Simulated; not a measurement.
# PH2Br: one candidate of a structure search, part 4 of 4

Where does this trial cell of PH2Br go when cell and atoms are let free?

DFT PBE+D3(BJ), scalar-relativistic, plane waves, PAW.

## 6. A further run, with the input changed

Input file input.yaml:

```yaml
crystal:
  lattice:
    - [2.8868587809, 0.0, 0.0]
    - [-1.4434293904, 2.5000930415, 0.0]
    - [0.0, 0.0, 6.9818347003]
  atoms:
    - { symbol: H, position: [0.6666666667, 0.3333333333, 0.129590278] }
    - { symbol: H, position: [0.6666666667, 0.3333333333, 0.870409722] }
    - { symbol: P, position: [0.0, 0.0, 0.0] }
    - { symbol: Br, position: [0.0, 0.0, 0.5] }
basis:
  ecutwfc: 420
kpoints:
  mp_grid: { grid: [18, 17, 9] }
hamiltonian:
  xc: pbe
  dispersion: d3bj
scf:
  occupations: { method: gaussian, width: 0.1 }
  max_iter: 60
output:
  forces: true
  eigenvalues: true
  stress: true
```

The run is started by

```sh
$ dft run input.yaml --threads 1 --pin off --max-ram 2560MiB --backend cpu --events-out ev --progress --plain --runs-dir out
```

Log, cut to the lines that bear on the results:

```text
Warning: crystal.symmetry: narrowed to the stabiliser of the k-point mesh — unitary ops 12 → 2; excluded 10 operations that carry a point of the 18×17×9 mesh (shift [0, 0, 0]) off the mesh (the run samples exactly the mesh kpoints.mp_grid names, as under crystal.symmetry.detect: false, [...]
Warning: RAYON_NUM_THREADS=1 ignored (pool sized by the plan → 1); use --threads N
[...]
Pseudopotentials: kind: paw
Pseudopotential: H, paw, valence charge 1, recommended cutoff 420 eV (normal), H.paw
Pseudopotential: P, paw, valence charge 5, recommended cutoff 420 eV (normal), P.paw
[...]
--- Forces (eV/Å), atoms counted from 1 ---
  atom   1  H     -0.01496569    -0.00647787    -0.01153429
  atom   2  H     -0.01496569    -0.00647787     0.01153429
  atom   3  P      0.03003175     0.01288109     0.00000000
  atom   4  Br    -0.00007943     0.00007519    -0.00000000
[...]
--- Stress (GPa, compression-positive) ---
       -0.143140       1.003497       0.000000
        1.003497      -0.019080       0.000000
        0.000000       0.000000      -0.008971
  P = ⅓ Tr σ = -0.0571 GPa (-0.571 kbar)
--- Band table (eV; the first three rows and the last of 770) ---
  k-point 0: bands = ["-10.9130", "-8.7849", "-1.5091", "2.5788", "7.9068", "7.9142", "8.3996", "9.9255", "9.9305", "12.0008", "14.8343"]
[...]
```

Run time: 43 s. Hardware: 1 thread of Arm Neoverse V2, shared host; peak memory 0.76 GiB.

## 7. A look at that input

This run ends as converged, with warnings (symmetry narrowed by mesh). Its log warns: «crystal.symmetry: narrowed to the stabiliser of the k-point mesh — unitary ops 12 → 2; excluded 10 operations that carry a point of the 18×17×9 mesh (shift [0, 0 ...»

In the input, kpoints.mp_grid.grid is [18, 17, 9]. Unequal divisions along equivalent axes break the crystal's symmetry in the sampling.

The way back: set kpoints.mp_grid.grid to [18, 18, 8].

| run | ending | energy change | pressure (GPa) | gap (eV) | force (eV/Å) | cycles | time |
| --- | --- | --- | --- | --- | --- | --- | --- |
| step 5 | converged | 0 | 0.0 | 0.00 | 0.00 | - | 75 s |
| altered | converged | +1.1 meV/atom | -0.1 | 0.00 | 0.03 | 7 | 43 s |

Changing the k-point mesh moves the energy by +1.1 meV/atom, and the largest force goes from 0.00 to 0.03 eV/Å. Sampling errors of the energy have no fixed sign.

## 8. Summary of results

What follows sums up all 4 parts. Changes of volume or cell count from the first structure of part 1.

| quantity | value |
| --- | --- |
| symmetry at the end (tolerance 0.05 Å) | space group P-6m2 (No. 187) |
| conventional cell | a = 2.887 Å, b = 2.887 Å, c = 6.982 Å, α = 90.00°, β = 90.00°, γ = 120.00° |
| volume | 12.60 Å³/atom |
| energy over the elements (uncorrected; H, N, O, F and Cl as molecules), black P | +0.67 eV/atom |
| gap on the mesh | none (metal) |

The space group P-6m2 (No. 187) is kept, and the volume per atom shrinks by 21.7 % from the first guess. The formation energy is positive, so the separate elements lie lower. No finished test with a distortion of lower symmetry is shown, so the end may be a saddle point. The log warns that the dispersion term switches its coefficients with the atoms' coordination near these geometries, so kinks or extra dips may come from it and not from the bonding. Spin polarisation is off in the runs that give these values; a magnetic solution could lie lower.
